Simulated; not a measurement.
# GaHO (singlet): PBE, BLYP, r2SCAN, B97M-V, PBE0, B3LYP, wB97M-V, B2PLYP over vertical spin and charge gaps, def2-QZVPP

How well do these functionals follow the top wave-function level for GaHO (singlet) over vertical spin and charge gaps?

Method: def2-QZVPP, all electrons in the functionals, frozen cores in the correlation of double hybrids and RPA; program: unnamed code, Gaussian basis.

The runs, in order: PBE, BLYP, r2SCAN, B97M-V, PBE0, B3LYP, wB97M-V, B2PLYP, at charge 0, singlet; charge 0, triplet; charge 1, doublet.

6 further runs of the same task are left out: 1 that didn't finish, 5 set aside as unsound or not needed.

## Step 1: What is computed

The geometry is a PBE0/def2-TZVP stationary point (not a proven minimum). No spin-orbit coupling is included. The filled d shell of Ga may be among the frozen orbitals whatever the setting's name suggests; the logs give the count.

3 atoms, charge 0, spin multiplicity 1.

Atoms are counted from 1 here; the program's logs count them from 0.

Bond lengths: O1–Ga2 1.639 Å, Ga2–H3 1.524 Å. Angles: O1–Ga2–H3 180.0°.

No dispersion term is added; B97M-V, wB97M-V hold VV10 nonlocal correlation. B3LYP takes the VWN-RPA correlation.

The geometry shown and the zero of energy belong to the point charge 0, singlet. The yardstick, RCCSD(T), and other wave-function levels (R restricted, U unrestricted, valence and pair active spaces) come from earlier runs.

## Step 2: PBE, charge 0, singlet

Contents of in.yaml:

```yaml
crystal:
  periodic: [false, false, false]
  atoms:
    - {symbol: O, position_ang: [0.000000, 0.000000, 1.600600]}
    - {symbol: Ga, position_ang: [0.000000, 0.000000, -0.038400]}
    - {symbol: H, position_ang: [0.000000, 0.000000, -1.562200]}
basis:
  gaussian: {orbitals: "def2-QZVPP.json"}
hamiltonian: {xc: {name: PBE}}
output: {orbitals: {seedname: orbitals}}
```

On the command line:

```bash
$ dft run in.yaml --threads 1 --pin off --events-out ev --progress --plain --max-ram 2393MiB
```

What it wrote:

```text
Functional definition: PBE
  name "PBE"
  cite "Perdew, Burke & Ernzerhof, Phys. Rev. Lett. 77, 3865 (1996) doi:10.1103/PhysRevLett.77.3865"
  parent pbe
  parameter kappa = 0.804
  parameter beta = 0.06672455060314922
  exchange = pbe_x(kappa = kappa, mu = beta*pi^2/3)
  correlation = pbe_c(beta = beta)
753 factors; their error is unknown
mean field evaluation 1: about -54418.6942 eV, gradient 9.1e1 eV
mean field evaluation 2: about -54215.5676 eV, gradient 2.2e2 eV
mean field evaluation 4: about -54431.0178 eV, gradient 4.0e1 eV
mean field evaluation 8: about -54432.7862 eV, gradient 1.4e0 eV
mean field evaluation 16: about -54432.7790 eV, gradient 1.2e-4 eV
mean field -54432.77904852 eV, -2000.3677341702 hartree, gradient 2.0e-5 eV, S^2 0.000000; 0 other end points of the search recorded, 0 dependent functions left out
reference -54432.77909075 eV, -2000.3677357221 hartree; 20, 20 occupied and 156, 156 virtual orbitals, 753 factors
Total energy: -54432.77909075 eV, -2000.3677357221 hartree
```

Run time: 2.6 s. Hardware: 1 thread of Arm Neoverse V1, shared host.

## Step 3: PBE, charge 0, triplet

Edit in.yaml of step 2 so:

```diff
@@ -8,2 +8,3 @@
   gaussian: {orbitals: "def2-QZVPP.json"}
+magnetization: {spin_polarized: true, initial_magnetization: 2}
 hamiltonian: {xc: {name: PBE}}
```

Same command.

What it wrote (excerpt; [...] marks lines left out):

```text
Functional definition: PBE
  name "PBE"
  cite "Perdew, Burke & Ernzerhof, Phys. Rev. Lett. 77, 3865 (1996) doi:10.1103/PhysRevLett.77.3865"
  parent pbe
[...]
753 factors; their error is unknown
[...]
mean field -54428.37239676 eV, -2000.2057927051 hartree, gradient 1.6e-5 eV, S^2 2.006291; 10 other end points of the search recorded, 0 dependent functions left out
reference -54428.37244175 eV, -2000.2057943585 hartree; 21, 19 occupied and 155, 157 virtual orbitals, 753 factors
Total energy: -54428.37244175 eV, -2000.2057943585 hartree
```

It took 31 s on 1 thread of Arm Neoverse V1, shared host; peak memory 0.34 GiB.

From the report: ⟨S²⟩ of the determinant 2.006 (pure triplet: 2.00).

From charge 0, singlet: +4.407 eV.

## Step 4: PBE, charge 1, doublet

Edit in.yaml of step 3 so:

```diff
@@ -8,3 +8,4 @@
   gaussian: {orbitals: "def2-QZVPP.json"}
-magnetization: {spin_polarized: true, initial_magnetization: 2}
+total_charge: 1
+magnetization: {spin_polarized: true, initial_magnetization: 1}
 hamiltonian: {xc: {name: PBE}}
```

The command is unchanged.

What it wrote:

```text
Functional definition: PBE
  name "PBE"
  cite "Perdew, Burke & Ernzerhof, Phys. Rev. Lett. 77, 3865 (1996) doi:10.1103/PhysRevLett.77.3865"
  parent pbe
  parameter kappa = 0.804
  parameter beta = 0.06672455060314922
  exchange = pbe_x(kappa = kappa, mu = beta*pi^2/3)
  correlation = pbe_c(beta = beta)
753 factors; their error is unknown
mean field evaluation 1: about -54377.8380 eV, gradient 1.1e2 eV
mean field evaluation 2: about -54050.1471 eV, gradient 1.9e2 eV
mean field evaluation 4: about -54421.0366 eV, gradient 2.1e1 eV
mean field evaluation 8: about -54422.4147 eV, gradient 1.2e0 eV
mean field evaluation 16: about -54422.4108 eV, gradient 1.3e-4 eV
mean field evaluation 32: about -54421.0734 eV, gradient 1.0e0 eV
mean field evaluation 64: about -54421.2162 eV, gradient 1.4e0 eV
mean field -54422.41081962 eV, -1999.9867087859 hartree, gradient 2.7e-5 eV, S^2 0.753175; 5 other end points of the search recorded, 0 dependent functions left out
reference -54422.41085220 eV, -1999.9867099834 hartree; 20, 19 occupied and 156, 157 virtual orbitals, 753 factors
Total energy: -54422.41085220 eV, -1999.9867099834 hartree
```

Run time: 21 s. Hardware: 1 thread of Arm Neoverse V1, shared host; peak memory 0.3 GiB.

From the report: ⟨S²⟩ of the determinant 0.753 (pure doublet: 0.75).

From charge 0, singlet: +10.368 eV.

## Step 5: BLYP, charge 0, singlet

Edit in.yaml of step 4 so:

```diff
@@ -8,5 +8,2 @@
   gaussian: {orbitals: "def2-QZVPP.json"}
-total_charge: 1
-magnetization: {spin_polarized: true, initial_magnetization: 1}
-hamiltonian: {xc: {name: PBE}}
-output: {orbitals: {seedname: orbitals}}
+hamiltonian: {xc: {name: BLYP}}
```

Same command.

What it wrote:

```text
Functional definition: BLYP
  name "BLYP"
  cite "Becke, Phys. Rev. A 38, 3098 (1988) doi:10.1103/PhysRevA.38.3098"
  cite "Lee, Yang & Parr, Phys. Rev. B 37, 785 (1988) doi:10.1103/PhysRevB.37.785"
  parameter beta = 0.0042
  parameter a = 0.04918
  parameter b = 0.132
  parameter c = 0.2533
  parameter d = 0.349
  exchange = b88_x(beta = beta)
  correlation = lyp_c(a = a, b = b, c = c, d = d)
753 factors; their error is unknown
mean field evaluation 1: about -54429.6793 eV, gradient 9.5e1 eV
mean field evaluation 2: about -54222.5826 eV, gradient 2.2e2 eV
mean field evaluation 4: about -54442.6765 eV, gradient 4.2e1 eV
mean field evaluation 8: about -54444.7222 eV, gradient 1.6e0 eV
mean field evaluation 16: about -54444.7163 eV, gradient 6.8e-5 eV
mean field -54444.71626398 eV, -2000.8064187472 hartree, gradient 6.8e-5 eV, S^2 0.000000; 0 other end points of the search recorded, 0 dependent functions left out
reference -54444.71654301 eV, -2000.8064290013 hartree; 20, 20 occupied and 156, 156 virtual orbitals, 753 factors
Total energy: -54444.71654301 eV, -2000.8064290013 hartree
```

Run time: 2.9 s. Hardware: 1 thread of Arm Neoverse V1, shared host.

## Step 6: BLYP, charge 0, triplet

Edit in.yaml of step 5 so:

```diff
@@ -8,2 +8,3 @@
   gaussian: {orbitals: "def2-QZVPP.json"}
+magnetization: {spin_polarized: true, initial_magnetization: 2}
 hamiltonian: {xc: {name: BLYP}}
```

Launched as before.

What it wrote (excerpt; [...] marks lines left out):

```text
Functional definition: BLYP
  name "BLYP"
  cite "Becke, Phys. Rev. A 38, 3098 (1988) doi:10.1103/PhysRevA.38.3098"
  cite "Lee, Yang & Parr, Phys. Rev. B 37, 785 (1988) doi:10.1103/PhysRevB.37.785"
[...]
753 factors; their error is unknown
[...]
mean field -54440.23442620 eV, -2000.6417142465 hartree, gradient 3.6e-6 eV, S^2 2.005375; 9 other end points of the search recorded, 0 dependent functions left out
reference -54440.23470446 eV, -2000.6417244725 hartree; 21, 19 occupied and 155, 157 virtual orbitals, 753 factors
Total energy: -54440.23470446 eV, -2000.6417244725 hartree
```

Wall time 36 s (1 thread of Arm Neoverse V1, shared host); peak memory 0.37 GiB.

From the report: ⟨S²⟩ of the determinant 2.005 (pure triplet: 2.00).

From charge 0, singlet: +4.482 eV.

## Step 7: BLYP, charge 1, doublet

Edit in.yaml of step 6 so:

```diff
@@ -8,3 +8,4 @@
   gaussian: {orbitals: "def2-QZVPP.json"}
-magnetization: {spin_polarized: true, initial_magnetization: 2}
+total_charge: 1
+magnetization: {spin_polarized: true, initial_magnetization: 1}
 hamiltonian: {xc: {name: BLYP}}
```

Launched as before.

What it wrote (excerpt; [...] marks lines left out):

```text
Functional definition: BLYP
  name "BLYP"
  cite "Becke, Phys. Rev. A 38, 3098 (1988) doi:10.1103/PhysRevA.38.3098"
  cite "Lee, Yang & Parr, Phys. Rev. B 37, 785 (1988) doi:10.1103/PhysRevB.37.785"
[...]
753 factors; their error is unknown
[...]
mean field -54434.40083796 eV, -2000.4273338329 hartree, gradient 2.6e-5 eV, S^2 0.753179; 6 other end points of the search recorded, 0 dependent functions left out
reference -54434.40109111 eV, -2000.4273431359 hartree; 20, 19 occupied and 156, 157 virtual orbitals, 753 factors
Total energy: -54434.40109111 eV, -2000.4273431359 hartree
```

Run time: 23 s. Hardware: 1 thread of Arm Neoverse V1, shared host; peak memory 0.3 GiB.

From the report: ⟨S²⟩ of the determinant 0.753 (pure doublet: 0.75).

From charge 0, singlet: +10.315 eV.

## Step 8: r2SCAN, charge 0, singlet

Edit in.yaml of step 7 so:

```diff
@@ -8,4 +8,2 @@
   gaussian: {orbitals: "def2-QZVPP.json"}
-total_charge: 1
-magnetization: {spin_polarized: true, initial_magnetization: 1}
-hamiltonian: {xc: {name: BLYP}}
+hamiltonian: {xc: {name: r2SCAN}}
```

Launched as before.

What it wrote:

```text
Functional definition: r2SCAN
  name "r2SCAN"
  cite "Furness, Kaplan, Ning, Perdew & Sun, J. Phys. Chem. Lett. 11, 8208 (2020) doi:10.1021/acs.jpclett.0c02405"
  cite "Furness, Kaplan, Ning, Perdew & Sun, J. Phys. Chem. Lett. 11, 9248 (2020) doi:10.1021/acs.jpclett.0c03077"
  parent r2scan
  parameter k0 = 0.174
  parameter k1 = 0.065
  parameter a1 = 4.9479
  exchange = r2scan_x(k0 = k0, k1 = k1, a1 = a1)
  correlation = r2scan_c
753 factors; their error is unknown
mean field evaluation 1: about -54428.9083 eV, gradient 8.3e1 eV
mean field evaluation 2: about -54239.2149 eV, gradient 2.1e2 eV
mean field evaluation 4: about -54440.5904 eV, gradient 2.8e1 eV
mean field evaluation 8: about -54441.2821 eV, gradient 2.9e-1 eV
mean field evaluation 16: about -54441.2719 eV, gradient 2.8e-4 eV
mean field -54441.27186144 eV, -2000.6798392885 hartree, gradient 1.9e-5 eV, S^2 0.000000; 0 other end points of the search recorded, 0 dependent functions left out
reference -54441.27187568 eV, -2000.6798398120 hartree; 20, 20 occupied and 156, 156 virtual orbitals, 753 factors
Total energy: -54441.27187568 eV, -2000.6798398120 hartree
```

Wall time 5.5 s (1 thread of Arm Neoverse V1, shared host).

## Step 9: r2SCAN, charge 0, triplet

Edit in.yaml of step 8 so:

```diff
@@ -8,2 +8,3 @@
   gaussian: {orbitals: "def2-QZVPP.json"}
+magnetization: {spin_polarized: true, initial_magnetization: 2}
 hamiltonian: {xc: {name: r2SCAN}}
```

Same command.

What it wrote (excerpt; [...] marks lines left out):

```text
Functional definition: r2SCAN
  name "r2SCAN"
  cite "Furness, Kaplan, Ning, Perdew & Sun, J. Phys. Chem. Lett. 11, 8208 (2020) doi:10.1021/acs.jpclett.0c02405"
  cite "Furness, Kaplan, Ning, Perdew & Sun, J. Phys. Chem. Lett. 11, 9248 (2020) doi:10.1021/acs.jpclett.0c03077"
  parent r2scan
[...]
753 factors; their error is unknown
[...]
mean field -54437.24395121 eV, -2000.5318163177 hartree, gradient 1.4e-5 eV, S^2 2.014022; 9 other end points of the search recorded, 0 dependent functions left out
reference -54437.24397217 eV, -2000.5318170879 hartree; 21, 19 occupied and 155, 157 virtual orbitals, 753 factors
Total energy: -54437.24397217 eV, -2000.5318170879 hartree
```

Wall time 67 s (1 thread of Arm Neoverse V1, shared host); peak memory 0.4 GiB.

From the report: ⟨S²⟩ of the determinant 2.014 (pure triplet: 2.00).

From charge 0, singlet: +4.028 eV.

## Step 10: r2SCAN, charge 1, doublet

Edit in.yaml of step 9 so:

```diff
@@ -8,3 +8,4 @@
   gaussian: {orbitals: "def2-QZVPP.json"}
-magnetization: {spin_polarized: true, initial_magnetization: 2}
+total_charge: 1
+magnetization: {spin_polarized: true, initial_magnetization: 1}
 hamiltonian: {xc: {name: r2SCAN}}
```

Launched as before.

What it wrote (excerpt; [...] marks lines left out):

```text
Functional definition: r2SCAN
  name "r2SCAN"
  cite "Furness, Kaplan, Ning, Perdew & Sun, J. Phys. Chem. Lett. 11, 8208 (2020) doi:10.1021/acs.jpclett.0c02405"
  cite "Furness, Kaplan, Ning, Perdew & Sun, J. Phys. Chem. Lett. 11, 9248 (2020) doi:10.1021/acs.jpclett.0c03077"
  parent r2scan
[...]
753 factors; their error is unknown
[...]
mean field -54431.17573935 eV, -2000.3088136450 hartree, gradient 1.9e-5 eV, S^2 0.755045; 3 other end points of the search recorded, 0 dependent functions left out
reference -54431.17575025 eV, -2000.3088140456 hartree; 20, 19 occupied and 156, 157 virtual orbitals, 753 factors
Total energy: -54431.17575025 eV, -2000.3088140456 hartree
```

Wall time 29 s (1 thread of Arm Neoverse V1, shared host); peak memory 0.34 GiB.

From the report: ⟨S²⟩ of the determinant 0.755 (pure doublet: 0.75).

From charge 0, singlet: +10.096 eV.

## Step 11: B97M-V, charge 0, singlet

Edit in.yaml of step 10 so:

```diff
@@ -8,4 +8,2 @@
   gaussian: {orbitals: "def2-QZVPP.json"}
-total_charge: 1
-magnetization: {spin_polarized: true, initial_magnetization: 1}
-hamiltonian: {xc: {name: r2SCAN}}
+hamiltonian: {xc: {name: B97M-V}}
```

Launched as before.

What it wrote (excerpt; [...] marks lines left out):

```text
Functional definition: B97M-V
  name "B97M-V"
  cite "Mardirossian & Head-Gordon, J. Chem. Phys. 142, 074111 (2015) doi:10.1063/1.4907719"
  cite "Becke, J. Chem. Phys. 107, 8554 (1997) doi:10.1063/1.475007"
  cite "Vydrov & Van Voorhis, J. Chem. Phys. 133, 244103 (2010) doi:10.1063/1.3521275"
  # Of w^i u^j: cxij and so on, Table III.
[...]
  gx(w, u) = cx00 + cx01*u + cx02*u^2 + (cx10 + cx11*u)*w
  gss(w, u) = css00 + css02*u^2 + css10*w + (css32*w^3 + css42*w^4)*u^2
  gos(w, u) = cos00 + cos01*u + cos03*u^3 + cos10*w + cos32*w^3*u^2
[...]
      + integral(e_c_pw_mod_opposite_spin*gos(b97_w_opposite, b97_u_opposite)) + vv10(b, c)
753 factors; their error is unknown
[...]
mean field -54431.84487489 eV, -2000.3334039226 hartree, gradient 2.1e-5 eV, S^2 0.000000; 0 other end points of the search recorded, 0 dependent functions left out
reference -54431.84493779 eV, -2000.3334062343 hartree; 20, 20 occupied and 156, 156 virtual orbitals, 753 factors
Total energy: -54431.84493779 eV, -2000.3334062343 hartree
```

Wall time 9 s (1 thread of Arm Neoverse V1, shared host).

## Step 12: B97M-V, charge 0, triplet

Edit in.yaml of step 11 so:

```diff
@@ -8,2 +8,3 @@
   gaussian: {orbitals: "def2-QZVPP.json"}
+magnetization: {spin_polarized: true, initial_magnetization: 2}
 hamiltonian: {xc: {name: B97M-V}}
```

Launched as before.

What it wrote (excerpt; [...] marks lines left out):

```text
Functional definition: B97M-V
  name "B97M-V"
  cite "Mardirossian & Head-Gordon, J. Chem. Phys. 142, 074111 (2015) doi:10.1063/1.4907719"
  cite "Becke, J. Chem. Phys. 107, 8554 (1997) doi:10.1063/1.475007"
  cite "Vydrov & Van Voorhis, J. Chem. Phys. 133, 244103 (2010) doi:10.1063/1.3521275"
  # Of w^i u^j: cxij and so on, Table III.
[...]
  gx(w, u) = cx00 + cx01*u + cx02*u^2 + (cx10 + cx11*u)*w
  gss(w, u) = css00 + css02*u^2 + css10*w + (css32*w^3 + css42*w^4)*u^2
  gos(w, u) = cos00 + cos01*u + cos03*u^3 + cos10*w + cos32*w^3*u^2
[...]
      + integral(e_c_pw_mod_opposite_spin*gos(b97_w_opposite, b97_u_opposite)) + vv10(b, c)
753 factors; their error is unknown
[...]
mean field -54427.63500812 eV, -2000.1786941723 hartree, gradient 2.8e-6 eV, S^2 2.007937; 10 other end points of the search recorded, 0 dependent functions left out
reference -54427.63507376 eV, -2000.1786965847 hartree; 21, 19 occupied and 155, 157 virtual orbitals, 753 factors
Total energy: -54427.63507376 eV, -2000.1786965847 hartree
```

Wall time 2.3 min (1 thread of Arm Neoverse V1, shared host); peak memory 0.48 GiB.

From the report: ⟨S²⟩ of the determinant 2.008 (pure triplet: 2.00).

From charge 0, singlet: +4.210 eV.

## Step 13: B97M-V, charge 1, doublet

Edit in.yaml of step 12 so:

```diff
@@ -8,3 +8,4 @@
   gaussian: {orbitals: "def2-QZVPP.json"}
-magnetization: {spin_polarized: true, initial_magnetization: 2}
+total_charge: 1
+magnetization: {spin_polarized: true, initial_magnetization: 1}
 hamiltonian: {xc: {name: B97M-V}}
```

Same command.

What it wrote (excerpt; [...] marks lines left out):

```text
Functional definition: B97M-V
  name "B97M-V"
  cite "Mardirossian & Head-Gordon, J. Chem. Phys. 142, 074111 (2015) doi:10.1063/1.4907719"
  cite "Becke, J. Chem. Phys. 107, 8554 (1997) doi:10.1063/1.475007"
  cite "Vydrov & Van Voorhis, J. Chem. Phys. 133, 244103 (2010) doi:10.1063/1.3521275"
  # Of w^i u^j: cxij and so on, Table III.
[...]
  gx(w, u) = cx00 + cx01*u + cx02*u^2 + (cx10 + cx11*u)*w
  gss(w, u) = css00 + css02*u^2 + css10*w + (css32*w^3 + css42*w^4)*u^2
  gos(w, u) = cos00 + cos01*u + cos03*u^3 + cos10*w + cos32*w^3*u^2
[...]
      + integral(e_c_pw_mod_opposite_spin*gos(b97_w_opposite, b97_u_opposite)) + vv10(b, c)
753 factors; their error is unknown
[...]
mean field -54421.79963271 eV, -1999.9642480813 hartree, gradient 5.8e-6 eV, S^2 0.755415; 4 other end points of the search recorded, 0 dependent functions left out
reference -54421.79967963 eV, -1999.9642498056 hartree; 20, 19 occupied and 156, 157 virtual orbitals, 753 factors
Total energy: -54421.79967963 eV, -1999.9642498056 hartree
```

Run time: 46 s. Hardware: 1 thread of Arm Neoverse V1, shared host; peak memory 0.39 GiB.

From the report: ⟨S²⟩ of the determinant 0.755 (pure doublet: 0.75).

From charge 0, singlet: +10.045 eV.

## Step 14: PBE0, charge 0, singlet

Edit in.yaml of step 13 so:

```diff
@@ -8,4 +8,3 @@
   gaussian: {orbitals: "def2-QZVPP.json"}
-total_charge: 1
-magnetization: {spin_polarized: true, initial_magnetization: 1}
-hamiltonian: {xc: {name: B97M-V}}
+hamiltonian: {xc: {name: PBE0}}
+output: {orbitals: {seedname: orbitals}}
```

The command is unchanged.

What it wrote:

```text
Functional definition: PBE0
  name "PBE0"
  cite "Adamo & Barone, J. Chem. Phys. 110, 6158 (1999) doi:10.1063/1.478522"
  cite "Perdew, Burke & Ernzerhof, Phys. Rev. Lett. 77, 3865 (1996) doi:10.1103/PhysRevLett.77.3865"
  parent pbe
  parameter a = 0.25
  parameter kappa = 0.804
  parameter beta = 0.06672455060314922
  exchange = (1 - a)*pbe_x(kappa = kappa, mu = beta*pi^2/3) + a*exact_x
  correlation = pbe_c(beta = beta)
820 factors; their error is unknown
mean field evaluation 1: about -54422.3126 eV, gradient 7.7e1 eV
mean field evaluation 2: about -54258.5522 eV, gradient 2.1e2 eV
mean field evaluation 4: about -54432.9082 eV, gradient 2.0e1 eV
mean field evaluation 8: about -54433.1669 eV, gradient 2.3e-1 eV
mean field evaluation 16: about -54433.3164 eV, gradient 2.7e-5 eV
mean field -54433.31638120 eV, -2000.3874807820 hartree, gradient 2.7e-5 eV, S^2 0.000000; 0 other end points of the search recorded, 0 dependent functions left out
reference -54433.31641302 eV, -2000.3874819516 hartree; 20, 20 occupied and 156, 156 virtual orbitals, 820 factors
Total energy: -54433.31641302 eV, -2000.3874819516 hartree
```

Wall time 4 s (1 thread of Arm Neoverse V1, shared host); peak memory 0.29 GiB.

## Step 15: PBE0, charge 0, triplet

Edit in.yaml of step 14 so:

```diff
@@ -8,2 +8,3 @@
   gaussian: {orbitals: "def2-QZVPP.json"}
+magnetization: {spin_polarized: true, initial_magnetization: 2}
 hamiltonian: {xc: {name: PBE0}}
```

Same command.

What it wrote:

```text
Functional definition: PBE0
  name "PBE0"
  cite "Adamo & Barone, J. Chem. Phys. 110, 6158 (1999) doi:10.1063/1.478522"
  cite "Perdew, Burke & Ernzerhof, Phys. Rev. Lett. 77, 3865 (1996) doi:10.1103/PhysRevLett.77.3865"
  parent pbe
  parameter a = 0.25
  parameter kappa = 0.804
  parameter beta = 0.06672455060314922
  exchange = (1 - a)*pbe_x(kappa = kappa, mu = beta*pi^2/3) + a*exact_x
  correlation = pbe_c(beta = beta)
820 factors; their error is unknown
mean field evaluation 1: about -54426.4128 eV, gradient 2.8e1 eV
mean field evaluation 2: about -54420.9893 eV, gradient 4.9e1 eV
mean field evaluation 4: about -54428.9762 eV, gradient 1.9e0 eV
mean field evaluation 8: about -54428.9813 eV, gradient 3.2e-2 eV
mean field evaluation 16: about -54429.1336 eV, gradient 1.3e-5 eV
mean field evaluation 32: about -54429.3443 eV, gradient 1.3e-5 eV
mean field -54429.34428226 eV, -2000.2415088385 hartree, gradient 9.6e-6 eV, S^2 2.010008; 3 other end points of the search recorded, 0 dependent functions left out
reference -54429.34431640 eV, -2000.2415100931 hartree; 21, 19 occupied and 155, 157 virtual orbitals, 820 factors
Total energy: -54429.34431640 eV, -2000.2415100931 hartree
```

Run time: 35 s. Hardware: 1 thread of Arm Neoverse V1, shared host; peak memory 0.5 GiB.

From the report: ⟨S²⟩ of the determinant 2.010 (pure triplet: 2.00).

From charge 0, singlet: +3.972 eV.

## Step 16: PBE0, charge 1, doublet

Edit in.yaml of step 15 so:

```diff
@@ -8,3 +8,4 @@
   gaussian: {orbitals: "def2-QZVPP.json"}
-magnetization: {spin_polarized: true, initial_magnetization: 2}
+total_charge: 1
+magnetization: {spin_polarized: true, initial_magnetization: 1}
 hamiltonian: {xc: {name: PBE0}}
```

Launched as before.

What it wrote:

```text
Functional definition: PBE0
  name "PBE0"
  cite "Adamo & Barone, J. Chem. Phys. 110, 6158 (1999) doi:10.1063/1.478522"
  cite "Perdew, Burke & Ernzerhof, Phys. Rev. Lett. 77, 3865 (1996) doi:10.1103/PhysRevLett.77.3865"
  parent pbe
  parameter a = 0.25
  parameter kappa = 0.804
  parameter beta = 0.06672455060314922
  exchange = (1 - a)*pbe_x(kappa = kappa, mu = beta*pi^2/3) + a*exact_x
  correlation = pbe_c(beta = beta)
820 factors; their error is unknown
mean field evaluation 1: about -54385.2845 eV, gradient 9.5e1 eV
mean field evaluation 2: about -54117.3237 eV, gradient 1.8e2 eV
mean field evaluation 4: about -54421.3781 eV, gradient 2.0e1 eV
mean field evaluation 8: about -54423.2440 eV, gradient 5.0e-1 eV
mean field evaluation 16: about -54423.3959 eV, gradient 1.2e-3 eV
mean field evaluation 32: about -54422.0719 eV, gradient 1.5e0 eV
mean field -54423.39591297 eV, -2000.0229102988 hartree, gradient 6.6e-5 eV, S^2 0.753784; 3 other end points of the search recorded, 0 dependent functions left out
reference -54423.39593654 eV, -2000.0229111652 hartree; 20, 19 occupied and 156, 157 virtual orbitals, 820 factors
Total energy: -54423.39593654 eV, -2000.0229111652 hartree
```

Wall time 17 s (1 thread of Arm Neoverse V1, shared host); peak memory 0.38 GiB.

From the report: ⟨S²⟩ of the determinant 0.754 (pure doublet: 0.75).

From charge 0, singlet: +9.920 eV.

[end of part 1 of 2]
